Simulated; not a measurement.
# LaIrSi3 (LaSi3Ir-type): exact exchange against the cheap answer, part 4 of 4

Aim: see how the gap and pressure of LaIrSi3 (LaSi3Ir-type) move with the amount and range of exact exchange, and what each run costs.

DFT at several levels, plane waves, PAW. Earlier steps stand in the parts before.

**5. PBE0 form (fraction 0.5)**

The input, input.yaml:

```yaml
crystal:
  lattice:
    - [-2.1365299758, 2.1365299758, 4.9263703542]
    - [2.1365299758, -2.1365299758, 4.9263703542]
    - [2.1365299758, 2.1365299758, -4.9263703542]
  atoms:
    - { symbol: La, position: [-0.0010556108, -0.0010556108, 0.0] }
    - { symbol: Si, position: [0.7627625296, 0.2627625296, 0.5] }
    - { symbol: Si, position: [0.2627625296, 0.7627625296, 0.5] }
    - { symbol: Si, position: [0.4115155587, 0.4115155587, 0.0] }
    - { symbol: Ir, position: [0.6535149928, 0.6535149928, 0.0] }
basis:
  ecutwfc: 420
  ecutrho_ratio: 4
kpoints:
  mp_grid: { grid: [6, 6, 6] }
hamiltonian:
  xc: { exchange: pbe, correlation: pbe, exx: { coeff: 0.5 } }
scf:
  occupations: { method: gaussian, width: 0.05 }
  n_extra_bands: 13
output:
  forces: true
  stress: true
  eigenvalues: true
  populations: true
  hubbard: { sites: [{ species: La, l: f }] }
  dos: { projected: true, de: 0.02 }
```

On the command line:

```sh
$ dft run input.yaml --threads 8 --pin off --max-ram 12288MiB --backend cpu --events-out ev --progress --plain --runs-dir out
```

Log:

```text
Warning: output.stress: scf.convergence.dr2_threshold = 1e-7 eV (the SCF's general default) is looser than the 5e-10 eV advised for a printed stress (1e-10 eV for each atom of the cell: 5). What an SCF threshold leaves in a stress goes as its square root, and in the free energy as the threshold itself, and one threshold admits the most on a small cell: of the crystals measured, under no hybrid functional and no lock of the moments, on runs that ended without the residual-converged pass, on stresses that held no estimate of that error, the worst erred by over 100 MPa in a component at 1e-7 eV an atom and by under 5 at 1e-10. Set scf.convergence.dr2_threshold to 5e-10 eV or tighter. The threshold is an SCF's pass mark: one that does not reach it within its budget of iterations ends unconverged, or closes short of it on a stop that the run arms, and scf.convergence.dr2_threshold's page says what that costs each kind of run
Warning: output.stress: scf.exx.energy_threshold = 1e-6 eV is looser than the 5e-8 eV advised for a stress under a hybrid functional (1e-8 eV for each atom of the cell: 5). Every SCF of the exchange loop can meet its threshold on dr2 while the loop round them stops early: no threshold on dr2 bounds what that leaves in the stress. Set scf.exx.energy_threshold to 5e-8 eV or tighter. The threshold is the loop's pass mark: a loop that does not reach it within its budget of cycles ends unconverged, and scf.exx.energy_threshold's page has the law
Warning: RAYON_NUM_THREADS=8 ignored (pool sized by the plan → 8); use --threads N
La: projections on atomic orbitals take those of the free atom [Kr 4d10] 4f0 5s2 5p6 5d1 6s2, of charge +0.00 (hamiltonian.pseudopotentials.projection_atoms); the dataset's partial waves leave at most 1.9e-5 of an orbital's norm unspanned inside its sphere
scf.n_extra_bands = 13 over 20 filled bands (N_el = 40.0): the run solves 33 bands
Engine: dft, aarch64-unknown-linux-gnu
Pseudopotentials: kind: paw
Pseudopotential: La, paw, valence charge 11, recommended cutoff 420 eV (normal), La.paw
Pseudopotential: Si, paw, valence charge 4, recommended cutoff 420 eV (normal), Si.paw
Pseudopotential: Ir, paw, valence charge 17, recommended cutoff 420 eV (normal), Ir.paw
Functional definition: unnamed
  parameter a_1 = 0.5
  exchange = (1 - a_1)*pbe_x + a_1*exact_x
  correlation = pbe_c
Crystal: 5 atoms, lattice volume = 89.951 Å³
Basis set: ecut = 420 eV, 1753 PW (Γ), exchange–correlation on 80×80×80 points (8 copies of the dense FFT grid, shifted against one another)
Bands: 33, of which v1, the nominal top of the filled ones, is band 20 counted from 1 (19 counted from 0)
Symmetry: 8 space group operations
Space group: I4mm (ITA 107), of the structure as read, at distance tolerance 4.5e-5 Å
k-points: 30 of 216 (time reversal used)
Non-local potential: La, projectors of the file, l = 0: 3, l = 1: 2, l = 2: 2, l = 3: 3
Non-local potential: Si, projectors of the file, l = 0: 2, l = 1: 2, l = 2: 2
Non-local potential: Ir, projectors of the file, l = 0: 3, l = 1: 2, l = 2: 2, l = 3: 1
PAW form: soft (Blöchl's): semilocal exchange-correlation on the pseudo side does not see the compensation charge
PAW frozen core: La, regenerated for the run's functional, and the local potential with it (the file was generated under x = pbe(κ = 0.804, μ = 0.2195149727645171), c = pbe(β = 0.06672455060314922))
PAW frozen core: Si, regenerated for the run's functional, and the local potential with it (the file was generated under x = pbe(κ = 0.804, μ = 0.2195149727645171), c = pbe(β = 0.06672455060314922))
PAW frozen core: Ir, regenerated for the run's functional, and the local potential with it (the file was generated under x = pbe(κ = 0.804, μ = 0.2195149727645171), c = pbe(β = 0.06672455060314922))
PAW one-centre angular grid: La, 590 points (default); XC on 64 Gauss nodes
PAW one-centre angular grid: Si, 110 points (default); XC on 64 Gauss nodes
PAW one-centre angular grid: Ir, 590 points (default); XC on 64 Gauss nodes
Initial density: superposition of atomic densities (neutral atoms: chi_scale 0, normalization atom), corrected by the library's trained network
Initial wavefunctions: pseudopotential atomic-orbital guess
Functional: x = pbe(κ = 0.804, μ = 0.2195149727645171), c = pbe(β = 0.06672455060314922), warm-up for x = 0.5 pbe(κ = 0.804, μ = 0.2195149727645171) + 0.5 exact, c = pbe(β = 0.06672455060314922)
SCF iter   1: F=—  HF=-20097.069334 eV  |F-HF|=—  |Δ(HF+E_count)|=         —  Δρ=7.06e-3  dr2=6.03e-2  ethr=1.77e-3  ⟨swp⟩=6.1  Hψ=4492  notcnv=0
preconditioner: auto → Kerker (q_TF=auto, 2.384 Å⁻¹)  [metal: Δε(μ)=0.039 eV  Ē_g=9.463 eV  σ=0.050 eV  W_gap=0.39  n_scr=14 (ndim 8)  ℏωp=21.4 eV  f_vac=0.000  D(μ)=2.32/eV (n_scr^D=14)]
SCF iter   2: F=—  HF=-20097.062224 eV  |F-HF|=—  |Δ(HF+E_count)|=   7.11e-3  Δρ=3.18e-3  dr2=1.27e-2  ethr=1.51e-4  ⟨swp⟩=4.5  Hψ=2238  notcnv=0  defer=9
iter 3 solved again at ethr=1.53e-6 eV; its pass at ethr=3.18e-5 eV (dr2=6.11e-4 eV) is discarded
SCF iter   3: F=—  HF=-20097.060989 eV  |F-HF|=—  |Δ(HF+E_count)|=   1.24e-3  Δρ=6.58e-4  dr2=6.20e-4  ethr=1.53e-6  ⟨swp⟩=3.2  Hψ=3922  notcnv=0  defer=5
SCF iter   4: F=—  HF=-20097.060919 eV  |F-HF|=—  |Δ(HF+E_count)|=   6.98e-5  Δρ=2.81e-4  dr2=1.20e-4  ethr=1.53e-6  ⟨swp⟩=3.1  Hψ=1875  notcnv=0  defer=3
SCF iter   5: F=—  HF=-20097.060902 eV  |F-HF|=—  |Δ(HF+E_count)|=   1.72e-5  Δρ=7.88e-5  dr2=1.01e-5  ethr=3.01e-7  ⟨swp⟩=3.0  Hψ=1669  notcnv=0  defer=2
SCF iter   6: F=—  HF=-20097.060903 eV  |F-HF|=—  |Δ(HF+E_count)|=   8.29e-7  Δρ=3.07e-5  dr2=1.31e-6  ethr=2.53e-8  ⟨swp⟩=4.1  Hψ=2270  notcnv=0  defer=1
SCF iter   7: F=—  HF=-20097.060903 eV  |F-HF|=—  |Δ(HF+E_count)|=   1.96e-7  Δρ=1.01e-5  dr2=1.60e-7  ethr=3.26e-9  ⟨swp⟩=2.8  Hψ=1638  notcnv=0  defer=1
SCF iter   8: F=—  HF=-20097.060903 eV  |F-HF|=—  |Δ(HF+E_count)|=   1.11e-8  Δρ=1.28e-6  dr2=1.97e-9  ethr=4.00e-10  ⟨swp⟩=3.8  Hψ=1882  notcnv=0  defer=1
SCF iter   9: F=-20097.060903 eV  HF=-20097.060903 eV  |F-HF|=2.18e-10  |Δ(HF+E_count)|=   1.37e-9  Δρ=5.98e-7  dr2=2.75e-10  ethr=4.92e-12  ⟨swp⟩=4.3  Hψ=2567  notcnv=0  defer=1
SCF 1 converged in 9 iterations: F = -20097.060903 eV  dr2 = 2.75e-10
Initial density: handed on by an earlier stage of this run
Initial wavefunctions: those handed on with the density
Functional: x = 0.5 pbe(κ = 0.804, μ = 0.2195149727645171) + 0.5 exact, c = pbe(β = 0.06672455060314922)
Frozen-core exchange: fock
[... 2 lines left out ...]
preconditioner: auto → none  [insulator: Δε(μ)=0.293 eV  Ē_g=15.765 eV  σ=0.050 eV  W_gap=0.63  n_scr=14 (ndim 8)  ℏωp=21.4 eV  f_vac=0.000  D(μ)=1.93/eV (n_scr^D=10)]
[... 6 lines left out ...]
SCF 2 converged in 7 iterations: F = -20106.413070 eV  dr2 = 3.22e-8
  Residual-converged pass: ⟨swp⟩=3.9  Hψ=2210  notcnv=0  max |occ|·‖R‖ = 6.5e-6 eV (tolerance 6.7e-6 eV)  dr2=3.46e-8  dr2_onsite=8.09e-9  max |Δocc| = 4.3e-10
hybrid outer 1: dexx = +9.867e-2 eV, tail = 8.62e-2 eV
Frozen-core exchange: fock
[... 1 line left out ...]
preconditioner: auto → none  [insulator: Δε(μ)=0.271 eV  Ē_g=15.323 eV  σ=0.050 eV  W_gap=0.75  n_scr=14 (ndim 8)  ℏωp=21.4 eV  f_vac=0.000  D(μ)=0.67/eV (n_scr^D=0)]
[... 7 lines left out ...]
SCF 3 converged in 8 iterations: F = -20106.537851 eV  dr2 = 9.99e-12
  Residual-converged pass: ⟨swp⟩=3.1  Hψ=2126  notcnv=0  max |occ|·‖R‖ = 2.7e-7 eV (tolerance 2.7e-7 eV)  dr2=1.13e-11  dr2_onsite=2.16e-12  max |Δocc| = 8.1e-13
hybrid outer 2: dexx = +8.848e-3 eV, tail = 7.66e-3 eV, Δε = 3.20e-1 eV (about 1.42e-1 eV left of the loop's levels), ΔF = 9.09e-2 eV/Å (tail 3.22e-1)
Frozen-core exchange: fock
[... 1 line left out ...]
preconditioner: auto → none  [insulator: Δε(μ)=0.294 eV  Ē_g=15.267 eV  σ=0.050 eV  W_gap=0.75  n_scr=14 (ndim 8)  ℏωp=21.4 eV  f_vac=0.000  D(μ)=0.67/eV (n_scr^D=0)]
[... 6 lines left out ...]
SCF 4 converged in 7 iterations: F = -20106.550138 eV  dr2 = 1.53e-11
  Residual-converged pass: ⟨swp⟩=3.1  Hψ=2167  notcnv=0  max |occ|·‖R‖ = 2.6e-7 eV (tolerance 2.7e-7 eV)  dr2=1.61e-11  dr2_onsite=2.75e-12  max |Δocc| = 6.8e-14
hybrid outer 3: dexx = +1.457e-3 eV, tail = 1.38e-3 eV, Δε = 8.54e-2 eV (about 4.56e-2 eV left of the loop's levels), ΔF = 3.13e-2 eV/Å (tail 1.36e-1)
Frozen-core exchange: fock
[... 1 line left out ...]
preconditioner: auto → none  [insulator: Δε(μ)=0.285 eV  Ē_g=15.253 eV  σ=0.050 eV  W_gap=0.75  n_scr=14 (ndim 8)  ℏωp=21.4 eV  f_vac=0.000  D(μ)=0.68/eV (n_scr^D=0)]
[... 2 lines left out ...]
SCF 5 stopped early in 3 iterations: F = -20106.552670 eV  dr2 = 4.96e-5
  Residual-converged pass: ⟨swp⟩=2.5  Hψ=1605  notcnv=0  max |occ|·‖R‖ = 6.6e-6 eV (tolerance 6.7e-6 eV)  dr2=4.96e-5  dr2_onsite=2.79e-7  max |Δocc| = 1.9e-12
hybrid outer 4: dexx = +6.583e-4 eV, tail = 1.48e-3 eV, Δε = 4.16e-2 eV (about 2.38e-2 eV left of the loop's levels), ΔF = 2.52e-2 eV/Å (tail 1.34e-1)
Frozen-core exchange: fock
[... 1 line left out ...]
preconditioner: auto → none  [insulator: Δε(μ)=0.278 eV  Ē_g=15.241 eV  σ=0.050 eV  W_gap=0.75  n_scr=14 (ndim 8)  ℏωp=21.4 eV  f_vac=0.000  D(μ)=0.68/eV (n_scr^D=0)]
[... 7 lines left out ...]
Mixer restart at iter 8: flushing history
SCF iter   9: F=—  HF=-20106.552807 eV  |F-HF|=—  |Δ(HF+E_count)|=   2.15e-6  Δρ=8.30e-6  dr2=2.61e-7  ethr=2.48e-12 (applied; sched 1.00e-12)  ⟨swp⟩=5.7  Hψ=3537  notcnv=0
SCF iter  10: F=—  HF=-20106.552807 eV  |F-HF|=—  |Δ(HF+E_count)|=   3.91e-7  Δρ=5.55e-6  dr2=1.17e-7  ethr=2.15e-12 (applied; sched 1.00e-12)  ⟨swp⟩=5.0  Hψ=3048  notcnv=0
SCF iter  11: F=—  HF=-20106.552808 eV  |F-HF|=—  |Δ(HF+E_count)|=   2.83e-7  Δρ=1.04e-5  dr2=2.68e-7  ethr=2.33e-12 (applied; sched 1.00e-12)  ⟨swp⟩=5.1  Hψ=3343  notcnv=0  recentre
SCF iter  12: F=—  HF=-20106.552808 eV  |F-HF|=—  |Δ(HF+E_count)|=   4.08e-8  Δρ=9.71e-7  dr2=3.01e-9  ethr=2.25e-12 (applied; sched 1.00e-12)  ⟨swp⟩=5.2  Hψ=3207  notcnv=0
SCF iter  13: F=—  HF=-20106.552808 eV  |F-HF|=—  |Δ(HF+E_count)|=   3.50e-9  Δρ=4.56e-7  dr2=3.85e-10  ethr=1.80e-12 (applied; sched 1.00e-12)  ⟨swp⟩=4.2  Hψ=2443  notcnv=0
SCF iter  14: F=-20106.552808 eV  HF=-20106.552808 eV  |F-HF|=1.82e-11  |Δ(HF+E_count)|=  2.66e-10  Δρ=1.66e-7  dr2=4.84e-11  ethr=1.37e-12 (applied; sched 1.00e-12)  ⟨swp⟩=4.5  Hψ=1898  notcnv=0
SCF 6 converged in 14 iterations: F = -20106.552808 eV  dr2 = 4.84e-11
  Residual-converged pass: ⟨swp⟩=3.2  Hψ=2094  notcnv=0  max |occ|·‖R‖ = 2.7e-7 eV (tolerance 2.7e-7 eV)  dr2=4.99e-11  dr2_onsite=8.61e-13  max |Δocc| = 2.9e-13
hybrid outer 5: dexx = +6.091e-5 eV, tail = 3.76e-6 eV, Δε = 7.35e-3 eV (about 2.31e-3 eV left of the loop's levels), ΔF = 1.23e-2 eV/Å (tail 3.87e-3)
Frozen-core exchange: fock
SCF iter   1: F=—  HF=-20106.552808 eV  |F-HF|=—  |Δ(HF+E_count)|=         —  Δρ=8.14e-7  dr2=1.28e-9  ethr=5.08e-10  ⟨swp⟩=9.4  Hψ=3440  notcnv=0
preconditioner: auto → none  [insulator: Δε(μ)=0.274 eV  Ē_g=15.237 eV  σ=0.050 eV  W_gap=0.75  n_scr=14 (ndim 8)  ℏωp=21.4 eV  f_vac=0.000  D(μ)=0.67/eV (n_scr^D=0)]
SCF iter   2: F=—  HF=-20106.552808 eV  |F-HF|=—  |Δ(HF+E_count)|=   2.64e-9  Δρ=4.73e-7  dr2=2.96e-10  ethr=1.98e-12 (applied; sched 1.05e-12)  ⟨swp⟩=6.2  Hψ=2830  notcnv=0  defer=22
SCF iter   3: F=-20106.552808 eV  HF=-20106.552808 eV  |F-HF|=3.64e-11  |Δ(HF+E_count)|=  6.08e-10  Δρ=1.50e-7  dr2=5.19e-11  ethr=1.37e-12 (applied; sched 1.00e-12)  ⟨swp⟩=4.4  Hψ=1885  notcnv=0
SCF 7 converged in 3 iterations: F = -20106.552808 eV  dr2 = 5.19e-11
  Residual-converged pass: ⟨swp⟩=3.0  Hψ=2131  notcnv=0  max |occ|·‖R‖ = 2.6e-7 eV (tolerance 2.7e-7 eV)  dr2=5.34e-11  dr2_onsite=7.32e-13  max |Δocc| = 9.5e-14
hybrid outer 6: dexx = +5.954e-9 eV, tail = 1.47e-10 eV, Δε = 5.64e-5 eV (about 6.37e-6 eV left of the loop's levels), ΔF = 7.94e-4 eV/Å (tail 1.77e-4)
hybrid SCF converged: 6 outer / 42 inner (+9 warm-up), last move |dexx| = 5.95e-9 eV, tail = 1.47e-10 eV
Stability not checked: this state was not tested for a lower state beside it, because the functional holds exact exchange (a hybrid, or Hartree-Fock), whose exchange loop this test does not read (fock_operator; see scf.lower_state_search)
Free energy (F): -20106.552808 eV
Frozen-core exchange: fock
Harris-Foulkes:  -20106.552808 eV  (|F-HF|=3.64e-11)
Internal energy: -20106.551966 eV  (E = F + TS)
E sigma→0 (E₀):  -20106.552387 eV
Entropy (-TS):   -0.000842 eV (-0.168 meV/atom)
Fermi energy:    13.574614 eV
--- Per-component energies (eV) ---
  E_band       = -360.211074
  E_kinetic    = 941.689372
  E_local      = -2485.481402  (includes V_loc(G=0)·N_el)
  E_nonlocal   = 238.784369
  E_hartree    = 999.423327
  E_xc         = -316.086106
  E_vxc        = -326.066395  (∫ρ·V_xc dr)
  E_exx        = -225.344532  (= α·E_x^exact, valence–valence)
  E_paw        = -16220.142211  (= ΣΔE_a)
  E_vpaw       = -277.295002  (= ΣTr[D̂ρ^β])
  E_aug_tail   = 0.000092  (compensation charges beyond the density's cutoff)
  E_ewald      = -3034.270917
  E_core_change = -5.123959  (= ΣΔE_core)
  E_smearing   = -0.000842  (= −TS)
  E_closure    = -0.000000  (closes the sum)
  Σ components = -20106.552808   (vs F -20106.552808, Δ=0.00e0)
--- Forces (eV/Å), atoms counted from 1 ---
  atom   1  La    -0.00000000    -0.00000000    -0.06071475
  atom   2  Si    -0.00000000     0.00000000    -0.40727033
  atom   3  Si    -0.00000000     0.00000000    -0.40727033
  atom   4  Si     0.00000000    -0.00000000     0.61401006
  atom   5  Ir     0.00000000     0.00000000     0.26115091
  max |Σ_I F_I| component: 9.44e-5 eV/Å
--- Stress (GPa, compression-positive) ---
       -3.934814      -0.000000      -0.000000
       -0.000000      -3.934814      -0.000000
       -0.000000      -0.000000      -3.327891
  P = ⅓ Tr σ = -3.7325 GPa (-37.325 kbar)
--- Band table (eV; the first three rows and the last of 30) ---
  k-point 0: bands = ["-88.0766", "-42.3892", "-42.3892", "-42.3730", "-25.2561", "-7.0732", "-6.7255", "-6.7255", "-2.3800", "3.9334", "4.0444", "5.7923", "5.7923", "7.2005", "8.0854", "8.2583", "8.7951", "10.4420", "10.4420", "13.6654", "13.6654", "15.6022", "17.0231", "17.6384", "19.2711", "19.2711", "20.2595", "20.2595", "20.5568", "20.7303", "20.8518", "21.0142", "21.5746"]
  k-point 1: bands = ["-88.0767", "-42.3893", "-42.3890", "-42.3728", "-25.2441", "-7.0513", "-6.8892", "-6.8267", "-1.7012", "3.1413", "3.8429", "5.3194", "6.1745", "7.5650", "7.8195", "8.5160", "9.0706", "10.2321", "10.8508", "11.2741", "12.8813", "16.2082", "17.9162", "18.2766", "18.5495", "18.9990", "19.7612", "19.9812", "20.8104", "21.0863", "21.1387", "21.1819", "21.4029"]
  k-point 2: bands = ["-88.0767", "-42.3883", "-42.3878", "-42.3721", "-25.2209", "-7.1203", "-7.0216", "-6.9628", "-0.2188", "2.0879", "3.2716", "5.0847", "6.5886", "7.0676", "7.3312", "8.2184", "9.3202", "9.7559", "9.8917", "10.4246", "16.8018", "17.5002", "17.9486", "18.7341", "19.2210", "19.3247", "19.5070", "19.5290", "20.3794", "20.9905", "21.0896", "21.3533", "21.3743"]
  k-point 29: bands = ["-88.0765", "-42.3898", "-42.3898", "-42.3758", "-25.2525", "-7.3632", "-6.7384", "-6.7384", "-1.0393", "1.9793", "3.6648", "6.2669", "6.2834", "6.2834", "8.1969", "9.1950", "9.1950", "9.7228", "12.2736", "15.3253", "15.3253", "16.4341", "16.5573", "17.1356", "18.5332", "18.5332", "18.5723", "19.0869", "19.2221", "19.6028", "19.6028", "21.0483", "21.4874"]
--- Löwdin populations: 5 sites ---
  site symbol       q [e]
     0     La     10.7533
     1     Si      3.9895
     2     Si      3.9895
     3     Si      4.1403
     4     Ir     16.7327
  spilling = 0.009868 (of n_electrons = 40.000000)
--- Occupation matrices: 1 shell (Löwdin-built; ε = 2.00e-2, provisional) ---
  La0 f_4F: site group C4v (4mm)
  La0 f_4F -      Tr n = 0.0750  λ = 0.006 0.006 0.011 0.012 0.012 0.014 0.015  [7× z3 0.14 E(0.57)]
  Tr n, λ and their labels are of the run-group-symmetrised matrices; stabiliser: 16 of 16 elements of G0×{1,Θ} (closed), max defect 6.6e-17 at τ = 4.2e-3
```

Wall time 68 s (8 threads of Arm Neoverse V2, shared host); peak memory 4.1 GiB.

Result: volume 17.990 Å³/atom, pressure -3.73 GPa, a metal on this mesh.

The density of states, summed over windows 1 eV wide (Fermi level at zero):

```
from  to  total  Si 3p  Ir 5d  La 5d  Si 3s
  -7  -6   3.04   0.94   1.68   0.16   0.07
  -6  -5   2.52   0.52   1.68   0.12   0.07
  -5  -4   2.84   1.03   1.17   0.33   0.13
  -4  -3   2.28   1.00   0.67   0.35   0.10
  -3  -2   1.80   0.77   0.37   0.37   0.12
  -2  -1   0.96   0.41   0.18   0.16   0.09
  -1   0   0.57   0.27   0.09   0.09   0.04
   0   1   0.66   0.29   0.10   0.12   0.06
   1   2   0.93   0.35   0.11   0.23   0.08
   2   3   1.19   0.33   0.10   0.42   0.10
   3   4   2.13   0.45   0.21   0.92   0.22
   4   5   3.60   0.95   0.33   1.18   0.37
   5   6   3.94   0.93   0.22   1.24   0.35
```

Below -7 eV the file holds 5.1 more states, down to its end at -10 eV.

The projection uses the shells of the potentials' files: it has no valence p orbitals on Ir, so such weight is missing from the shares.

**6. The sweep**

What follows sums up all 4 parts.

| level | exact exchange | gap on the mesh (eV) | change of gap (eV) | pressure (GPa) | wall time | CPU time |
| --- | --- | --- | --- | --- | --- | --- |
| PBE | 0.00 | metal | 0 | 1.9 | 1.8 s | 12 s |
| HSE06 form (fraction 0.15, screening 0.3 Å⁻¹) | 0.15 | metal | 0 | 0.4 | 39 s | 4.5 min |
| HSE06 form (fraction 0.2) | 0.20 | metal | 0 | -0.4 | 40 s | 4.7 min |
| PBE0 form (fraction 0.5) | 0.50 | metal | 0 | -3.7 | 68 s | 8.2 min |

Changes count from PBE. Times are on 8 threads of Arm Neoverse V2, shared host; the hybrid runs also made densities of states.

Every hybrid shown leaves the cell metallic on this mesh. The pressure spans -3.7 to 1.9 GPa, negative where a level wants a smaller cell on this coarse mesh, whose own error is in all of them. «metal» means no gap on the mesh; bands that overlap can still move apart without opening one. The median run with exact exchange took 24 times the CPU time of the cheap one. Gaps are over this coarse mesh alone, and total energies of different levels can't be compared. Spin–orbit coupling is left out, though the cell holds Ir; in elements this heavy it can shift levels and gaps by tenths of an eV. The program warned that the SCF threshold is loose for the stress of this hybrid run. For a metal under a hybrid functional this mesh is coarse.
